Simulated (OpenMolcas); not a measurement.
# Cm⁵⁺ among point charges: CASSCF levels and susceptibility

How does a field of 12 point charges split the states of Cm⁵⁺, and what χT follows?

Program: OpenMolcas 26.06. Level of theory: state-averaged CASSCF, spin-orbit coupling by RASSI with atomic mean-field integrals. These are calculated values, not measurements, unless marked.

### 1 Starting point

```
Species                           : Cm⁵⁺ (curium, Z = 96, 91 electrons)
Basis                             : ANO-RCC-VTZP [9s8p6d4f2g1h], 120 functions
Scalar Hamiltonian                : DKH2, point nucleus
Inactive shells                   : 1s 2s 2p 3s 3p 3d 4s 4p 4d 4f 5s 5p 5d 6s 6p
Active space                      : 5 electrons in 7 orbitals (5f)
Some configurations of this space : 5f5
Orbitals                          : optimised for the highest spin of each parity, averaged over all roots
```

The outer shells:

5f5
```
5f [↑ ][↑ ][↑ ][↑ ][↑ ][  ][  ]
```

The ion sits among 12 point charges of -1 e arranged as a cuboctahedron (Oh), 3.3 Å from the ion.

The work runs as a chain of OpenMolcas steps in one folder; each step below is one input file. Labels, J, g values, rates, χT and fits are worked out afterwards by a script from the matrices that RASSI stores. The input lists half of the charges; inversion (Group=XYZ) makes the rest.

### 2 One- and two-electron integrals

The input, a.inp:

```
&GATEWAY
Coord
1

Cm 0.0 0.0 0.0
Basis=ANO-RCC-VTZP
Group=XYZ
NoMove
AngMom=0.0 0.0 0.0
AMFI
XField
6 Angstrom 0
2.333452 2.333452 0.000000 -1.000000
2.333452 -2.333452 0.000000 -1.000000
0.000000 2.333452 2.333452 -1.000000
0.000000 2.333452 -2.333452 -1.000000
2.333452 0.000000 2.333452 -1.000000
2.333452 0.000000 -2.333452 -1.000000
&SEWARD
```

Launch:

```bash
$ OMP_NUM_THREADS=1 MOLCAS_MEM=2252 MOLCAS_PROJECT=a pymolcas a.inp > a.log
```

Standard output:

```text
Basis set label: CM.ANO-RCC...9S8P6D4F2G1H.

      Electronic valence basis set:
      ------------------
      Associated Effective Charge  96.000000 au
      Associated Actual Charge     96.000000 au
      Nuclear Model: Point charge

      Shell  nPrim  nBasis  Cartesian Spherical Contaminant
         s      26       9        X
         p      23       8        X
         d      17       6                 X
         f      13       4                 X
         g       5       2                 X
         h       3       1                 X
                  Relativistic Douglas-Kroll-Hess integrals:
                    - DKH order of Hamiltonian: 2
                    - DKH order of Properties : 0
                  Atomic mean-field integrals
```

### 3 Reference wave functions, sextets of odd parity, 21 roots

The input, a.inp:

```
&RASSCF
FileOrb=start.orb
Symmetry=2
Spin=6
nActEl=5 0 0
Inactive=21 22
Ras2=0 7
CIRoot=21 21 1
SDav=21
CIMx=300
Iter=120 100
PrWF=0.3
OrbListing=Nothing
MaxOrb=0
>>> COPY $Project.JobIph JOB001
```

start.orb holds the contracted functions of the basis, ordered by shell, or the orbitals of the step before.

Standard output, cut to the lines that bear on the results:

```text
[...]
      Number of active orbitals                  7
[...]
      Spin quantum number                      2.5
[...]
      Active orbitals                            0   7
[...]
      Number of CSFs                            21
      Number of root(s) required                21
[...]
      Convergence after  8 iterations
[...]
      Natural orbitals and occupation numbers for root  1
      sym 2:   1.000000   0.682798   0.682798   0.947068   0.947068   0.370134   0.370134
      Natural orbitals and occupation numbers for root  2
      sym 2:   0.951190   0.675036   0.373774   1.000000   0.373774   0.951190   0.675036
      Natural orbitals and occupation numbers for root  3
      sym 2:   0.375168   0.952684   0.672149   0.952684   0.672149   0.375168   1.000000
::    RASSCF root number  1 Total energy: -31196.18403313
::    RASSCF root number  2 Total energy: -31196.18403313
::    RASSCF root number  3 Total energy: -31196.18403313
[...]
::    RASSCF root number 18 Total energy: -31196.15874320
::    RASSCF root number 19 Total energy: -31196.06653472
::    RASSCF root number 20 Total energy: -31196.06653472
::    RASSCF root number 21 Total energy: -31196.06653472
```

### 4 CASSCF: quartets of odd parity, 162 roots

The input, a.inp:

```
&RASSCF
FileOrb=start.orb
Symmetry=2
Spin=4
nActEl=5 0 0
Inactive=21 22
Ras2=0 7
CIRoot=162 162 1
SDav=224
CIMx=300
Iter=120 100
PrWF=0.3
OrbListing=Nothing
MaxOrb=0
CIOnly
>>> COPY $Project.JobIph JOB002
```

Standard output, cut to the lines that bear on the results:

```text
[...]
      Number of active orbitals                  7
[...]
      Spin quantum number                      1.5
[...]
      Active orbitals                            0   7
[...]
      Number of CSFs                           224
      Number of root(s) required               162
[...]
      Natural orbitals and occupation numbers for root  1
      sym 2:   0.780283   0.525194   0.665311   0.835746   0.890160   0.646045   0.657261
      Natural orbitals and occupation numbers for root  2
      sym 2:   0.884347   0.653263   0.525194   0.856247   0.680836   0.645166   0.754946
      Natural orbitals and occupation numbers for root  3
      sym 2:   0.635141   0.544272   0.634473   0.822485   0.560312   0.821283   0.982035
::    RASSCF root number  1 Total energy: -31196.09404927
::    RASSCF root number  2 Total energy: -31196.09404927
::    RASSCF root number  3 Total energy: -31196.09404053
[...]
::    RASSCF root number 27 Total energy: -31196.09318729
::    RASSCF root number 28 Total energy: -31196.09318729
::    RASSCF root number 29 Total energy: -31196.09318447
::    RASSCF root number 30 Total energy: -31196.09318447
```

CIOnly: the orbitals of an earlier block are kept, and only the CI is solved.

### 5 Reference wave functions, doublets of odd parity, 162 roots

The input, a.inp:

```
&RASSCF
FileOrb=start.orb
Symmetry=2
Spin=2
nActEl=5 0 0
Inactive=21 22
Ras2=0 7
CIRoot=162 162 1
SDav=490
CIMx=300
Iter=120 100
PrWF=0.3
OrbListing=Nothing
MaxOrb=0
CIOnly
>>> COPY $Project.JobIph JOB003
```

Standard output, cut to the lines that bear on the results:

```text
[...]
      Number of active orbitals                  7
[...]
      Spin quantum number                      0.5
[...]
      Active orbitals                            0   7
[...]
      Number of CSFs                           490
      Number of root(s) required               162
[...]
      Natural orbitals and occupation numbers for root  1
      sym 2:   0.861445   0.675863   0.612540   0.793191   0.526120   0.955666   0.575176
      Natural orbitals and occupation numbers for root  2
      sym 2:   0.945878   0.675863   0.531150   0.881619   0.781945   0.564518   0.619027
      Natural orbitals and occupation numbers for root  3
      sym 2:   1.030823   0.604147   0.635203   0.763149   0.624259   0.525309   0.817111
::    RASSCF root number  1 Total energy: -31196.04870681
::    RASSCF root number  2 Total energy: -31196.04870681
::    RASSCF root number  3 Total energy: -31196.04870133
[...]
::    RASSCF root number 27 Total energy: -31196.04240748
::    RASSCF root number 28 Total energy: -31196.04239489
::    RASSCF root number 29 Total energy: -31196.04239489
::    RASSCF root number 30 Total energy: -31196.04235359
```

CIOnly: the orbitals of an earlier block are kept, and only the CI is solved.

### 6 State interaction with spin-orbit coupling

The input, a.inp:

```
&RASSI
NrOfJobIphs=3 21 108 41
1 2 3 4 5 6 7 8 9 10 11 12 13 14 15 16 17 18 19 20 21
1 2 3 4 5 6 7 8 9 10 11 12 13 14 15 16 17 18 19 20 21 22 23 24 25 26 27
28 29 30 31 32 33 34 35 36 37 38 39 40 41 42 43 44 45 46 47 48 49 50 51
52 53 54 55 56 57 58 59 60 61 62 63 64 65 66 67 68 69 70 71 72 73 74 75
76 77 78 79 80 81 82 83 84 85 86 87 88 89 90 91 92 93 94 95 96 97 98 99
100 101 102 103 104 105 106 107 108
1 2 3 4 5 6 7 8 9 10 11 12 13 14 15 16 17 18 19 20 21 22 23 24 25 26 27
28 29 30 31 32 33 34 35 36 37 38 39 40 41
IphNames
JOB001
JOB002
JOB003
EJob
SpinOrbit
DIPRint=1.0
SOCoupling=1000.0
Subsets=2
Property=9
'ANGMOM' 1 'ANGMOM' 2 'ANGMOM' 3 'MLTPL  1' 1 'MLTPL  1' 2 'MLTPL  1' 3
'AMFI' 1 'AMFI' 2 'AMFI' 3
SOProperty=3
'ANGMOM' 1 'ANGMOM' 2 'ANGMOM' 3
```

Standard output:

```text
SPIN-FREE ENERGIES:
  (Shifted by EMIN (a.u.) =     -31196.1840331285)

 SF State       Relative EMIN(au)   Rel lowest level(eV)    D:o, cm**(-1)      L_eff

     1             0.0000000000        0.0000000000              0.0000         5.0
     2             0.0000000000        0.0000000000              0.0000         5.0
     3             0.0000000000        0.0000000000              0.0000         5.0
     4             0.0001246267        0.0033912640             27.3524         5.0
     5             0.0001246267        0.0033912640             27.3524         5.0
     6             0.0001246267        0.0033912640             27.3524         5.0
     7             0.0001629112        0.0044330383             35.7549         5.0
     8             0.0001629112        0.0044330383             35.7549         5.0
     9             0.0002017349        0.0054894876             44.2757         5.0
    10             0.0002017349        0.0054894876             44.2757         5.0
    11             0.0002017349        0.0054894876             44.2757         5.0
    12             0.0252542896        0.6872042287           5542.6759         3.0
    13             0.0252542896        0.6872042287           5542.6759         3.0
    14             0.0252542896        0.6872042287           5542.6759         3.0
    15             0.0252733981        0.6877241985           5546.8697         3.0
    16             0.0252899322        0.6881741121           5550.4985         3.0
    17             0.0252899322        0.6881741121           5550.4985         3.0
    18             0.0252899322        0.6881741121           5550.4985         3.0
    22             0.0899838541        2.4485854088          19749.1732         6.0
    23             0.0899838541        2.4485854088          19749.1732         6.0
    24             0.0899925995        2.4488233854          19751.0926         6.0
    25             0.0899925995        2.4488233854          19751.0926         6.0
    26             0.0899925995        2.4488233854          19751.0926         6.0
    27             0.0900204651        2.4495816454          19757.2084         6.0
    28             0.0901097195        2.4520103820          19776.7975         6.1
    29             0.0901097195        2.4520103820          19776.7975         6.1
    30             0.0901097195        2.4520103820          19776.7975         6.1
    31             0.0901399093        2.4528318879          19783.4234         6.0
    32             0.0901399093        2.4528318879          19783.4234         6.0
    33             0.0901399093        2.4528318879          19783.4234         6.0
    34             0.0901704406        2.4536626882          19790.1242         6.0
    35             0.0906588117        2.4669519417          19897.3093         9.0
    36             0.0906588117        2.4669519417          19897.3093         9.0
    37             0.0906588117        2.4669519417          19897.3093         9.0
    38             0.0906591680        2.4669616382          19897.3875         9.0
    39             0.0906591680        2.4669616382          19897.3875         9.0
    40             0.0906591680        2.4669616382          19897.3875         9.0
    41             0.0907882919        2.4704752766          19925.7269         9.0
    42             0.0907981524        2.4707435955          19927.8910         9.0
    43             0.0907981524        2.4707435955          19927.8910         9.0
Eigenvalues of complex Hamiltonian:
   -----------------------------------
  (Shifted by EMIN (a.u.) =     -31196.1840331285)

 SO State       Relative EMIN(au)   Rel lowest level(eV)    D:o, cm**(-1)     J-value

     1            -0.0763761819        0.0000000000              0.0000         2.2
     2            -0.0763761819        0.0000000000              0.0000         2.2
     3            -0.0763761818        0.0000000018              0.0000         1.7
     4            -0.0763761818        0.0000000018              0.0000         1.7
     5            -0.0763475844        0.0007781766              6.2764         2.0
     6            -0.0763475844        0.0007781766              6.2764         2.0
     7            -0.0573132222        0.5187295603           4183.8361         2.8
     8            -0.0573132222        0.5187295603           4183.8361         2.8
     9            -0.0573072106        0.5188931440           4185.1555         2.7
    10            -0.0573072106        0.5188931440           4185.1555         2.7
    11            -0.0573072106        0.5188931433           4185.1554         2.9
    12            -0.0573072106        0.5188931433           4185.1554         2.9
    13            -0.0572442296        0.5206069449           4198.9782         2.8
    14            -0.0572442296        0.5206069449           4198.9782         2.8
    15            -0.0362449422        1.0920266649           8807.7890         3.5
    16            -0.0362449422        1.0920266643           8807.7890         3.7
    17            -0.0362449422        1.0920266643           8807.7890         3.7
    18            -0.0362449422        1.0920266649           8807.7890         3.5
    19            -0.0362238513        1.0926005772           8812.4180         3.9
    20            -0.0362238513        1.0926005772           8812.4180         3.9
    21            -0.0362238512        1.0926005782           8812.4180         3.2
    22            -0.0362238512        1.0926005782           8812.4180         3.2
    23            -0.0361832177        1.0937062727           8821.3360         3.6
    24            -0.0361832177        1.0937062727           8821.3360         3.6
    25            -0.0274877792        1.3303212085          10729.7642         1.0
    26            -0.0274877792        1.3303212082          10729.7642         1.3
    27            -0.0274877792        1.3303212082          10729.7642         1.3
    28            -0.0274877792        1.3303212085          10729.7642         1.0
    29            -0.0257143924        1.3785775214          11118.9776         0.4
    30            -0.0257143924        1.3785775214          11118.9776         0.4
    31            -0.0219051748        1.4822316137          11955.0042         1.6
    32            -0.0219051748        1.4822316137          11955.0042         1.6
    33            -0.0219051748        1.4822316134          11955.0042         2.3
    34            -0.0219051748        1.4822316134          11955.0042         2.3
    35            -0.0219035622        1.4822754948          11955.3581         2.0
    36            -0.0219035622        1.4822754948          11955.3581         2.0
    37            -0.0175324356        1.6012199077          12914.7095         4.4
    38            -0.0175324356        1.6012199077          12914.7095         4.4
    39            -0.0175286340        1.6013233568          12915.5439         4.4
    40            -0.0175286340        1.6013233568          12915.5439         4.4
    41            -0.0175253030        1.6014139960          12916.2749         4.3
Weights of the five most important spin-orbit-free states for each spin-orbit state.

 SO State  Total energy (au)           Spin-free states, spin, and weights
 -------------------------------------------------------------------------------------------------------
    1        -0.076376       2 2.5  0.1169    1 2.5  0.1144    7 2.5  0.1048    5 2.5  0.0972    4 2.5  0.0954
    2        -0.076376       2 2.5  0.1168    1 2.5  0.1146    7 2.5  0.1049    5 2.5  0.0972    4 2.5  0.0954
    3        -0.076376       3 2.5  0.1352    6 2.5  0.1083    8 2.5  0.1048    1 2.5  0.0778    2 2.5  0.0754
    4        -0.076376       3 2.5  0.1352    6 2.5  0.1083    8 2.5  0.1049    1 2.5  0.0778    2 2.5  0.0755
    5        -0.076348      11 2.5  0.1182   10 2.5  0.1182    9 2.5  0.1182    7 2.5  0.1082    8 2.5  0.1082
    6        -0.076348      11 2.5  0.1182   10 2.5  0.1182    9 2.5  0.1182    7 2.5  0.1082    8 2.5  0.1082
    7        -0.057313       6 2.5  0.1274    4 2.5  0.1274    5 2.5  0.1274   10 2.5  0.0627   11 2.5  0.0627
    8        -0.057313       6 2.5  0.1274    4 2.5  0.1274    5 2.5  0.1274   10 2.5  0.0627   11 2.5  0.0627
    9        -0.057307       3 2.5  0.1581    7 2.5  0.1173    9 2.5  0.1126    2 2.5  0.1086    1 2.5  0.0952
   10        -0.057307       3 2.5  0.1581    7 2.5  0.1173    9 2.5  0.1126    2 2.5  0.1083    1 2.5  0.0954
   11        -0.057307       1 2.5  0.1461    2 2.5  0.1326    8 2.5  0.1173   10 2.5  0.0944   11 2.5  0.0920
   12        -0.057307       1 2.5  0.1458    2 2.5  0.1330    8 2.5  0.1173   10 2.5  0.0945   11 2.5  0.0919
```

Time for these steps: 68 s (1 thread of Intel Xeon 6975P-C (Granite Rapids), shared host).

Spin-free states, with their symmetry labels:

```
  state  degeneracy  E (cm-1)  free-ion L (%)
    6T1           3         0         H (100)
    6T2           3        27         H (100)
     6E           2        36         H (100)
    6T1           3        44         H (100)
    6T1           3      5543         F (100)
    6A2           1      5547         F (100)
    6T2           3      5550         F (100)
     4E           2     19749         I (100)
    4T2           3     19751         I (100)
    4A2           1     19757         I (100)
    4T2           3     19777          I (98)
    4T1           3     19783          I (99)
    4A1           1     19790         I (100)
quartet           6     19897          M (99)
    4A1           1     19926         M (100)
    4T1           3     19928         M (100)
     4E           2     19929         M (100)
    4T1           3     19938          M (99)
    4T2           3     19939          M (99)
    4A2           1     19941          M (99)
    4T1           3     20024          F (99)
    4T2           3     20025          F (99)
    4A2           1     20037          F (99)
    4T2           3     20896         G (100)
```

With spin-orbit coupling:

```csv
E (cm-1),Degeneracy,Label,2S+1,J,abs mJ (%),g
0.0,4,Γ8,6,2.50,1/2 (50),
6.3,2,Γ7,6,2.50,3/2 (83),0.59 0.59 0.59
4184,2,Γ7,6,3.50,5/2 (75),2.57 2.57 2.57
4185,4,Γ8,6,3.50,3/2 (37),
4199,2,Γ6,6,3.50,1/2 (58),1.99 1.99 1.99
8808,4,Γ8,6,4.50,5/2 (48),
8812,4,Γ8,6,4.50,3/2 (48),
8821,2,Γ6,6,4.50,1/2 (58),3.93 3.93 3.93
10730,4,Γ8,6,1.50,1/2 (50),
11119,2,Γ6,6,0.50,1/2 (100),0.59 0.59 0.59
11955,4,Γ8,6,2.50,1/2 (50),
11955,2,Γ7,6,2.50,3/2 (83),2.09 2.09 2.09
12915,2,Γ7,6,5.50,3/2 (46),4.35 4.35 4.35
12916,2,Γ6,6,5.50,7/2 (73),4.35 4.35 4.35
12916,4,Γ8,6,5.50,5/2 (38),
12921,4,Γ8,6,5.50,1/2 (33),
15223,2,Γ6,6,3.50,1/2 (58),3.15 3.15 3.15
15228,4,Γ8,6,3.50,3/2 (37),
15231,2,Γ7,6,3.50,5/2 (75),4.05 4.05 4.05
16008,2,Γ7,6,6.50,3/2 (36),5.76 5.76 5.76
16009,4,Γ8,6,6.50,1/2 (39),
16016,4,Γ8,6,6.50,7/2 (31),
16016,2,Γ7,6,6.50,11/2 (45),4.93 4.93 4.93
16017,2,Γ6,6,6.50,9/2 (69),6.21 6.21 6.21
```

The table of states holds 24 of 67 computed; the rest, higher up, is left out. Principal g values are given for doublets only; a zero marks a field direction without first-order Zeeman splitting.

Powder χT (cm³ K/mol): 0.10 at 2 K, 0.12 at 5 K, 0.13 at 10 K, 0.14 at 20 K, 0.14 at 50 K, 0.15 at 100 K, 0.16 at 150 K, 0.17 at 200 K, 0.17 at 250 K, 0.18 at 300 K.

Stevens parameters of the J = 5/2 multiplet, 6 cm⁻¹ wide (cm⁻¹): B40 = -1.743e-02, B44 = -8.717e-02.

Orbitals of the lowest block (energies include the constant potential of the surroundings):

```
shell     space  energy (hartree)  mean occupation  ⟨r²⟩ (bohr²)
   1s  inactive        -4726.2238            2.000      0.000203
   2s  inactive         -906.9231            2.000       0.00336
   2p  inactive         -750.3488            6.000       0.00305
   3s  inactive         -235.8516            2.000        0.0219
   3p  inactive         -192.0642            6.000        0.0237
   3d  inactive         -153.0240           10.000        0.0201
   4s  inactive          -63.6797            2.000         0.101
   4p  inactive          -49.1026            6.000         0.117
   4d  inactive          -34.1333           10.000         0.128
   4f  inactive          -18.9839           14.000         0.124
   5s  inactive          -15.3017            2.000         0.426
   5p  inactive          -10.5623            6.000         0.533
   5d  inactive           -5.3148           10.000         0.729
   5f      RAS2                              5.000          1.39
   6s  inactive           -2.5486            2.000          1.96
   6p  inactive           -1.1858            6.000          2.72
```

### 7 Summary of results

```
                                            quantity                            value
                                              method                           CASSCF
                              spin-free ground state  6T1, 3-fold in its orbital part
first state of the same spin within the active space                 6T2 at 27.4 cm⁻¹
                                        lowest level                        4-fold Γ8
                                          next level                         6.3 cm⁻¹
                                         χT at 300 K                   0.18 cm³ K/mol
                           effective moment at 300 K                          1.21 μB
```

What this shows: The spin-free ground state (6T1) comes to 100 % from free-ion H terms and keeps the highest spin of the shell. The quartets, doublets rest on orbitals optimised for another spin in at least one step, which raises them against the optimised states. Not all states of the active space went into the spin-orbit step. High states of lower spin are left out of the spin-orbit mixing, so the order of close 5f levels may be wrong. Point charges carry no covalency, so the field is a model and not that of real ligands.
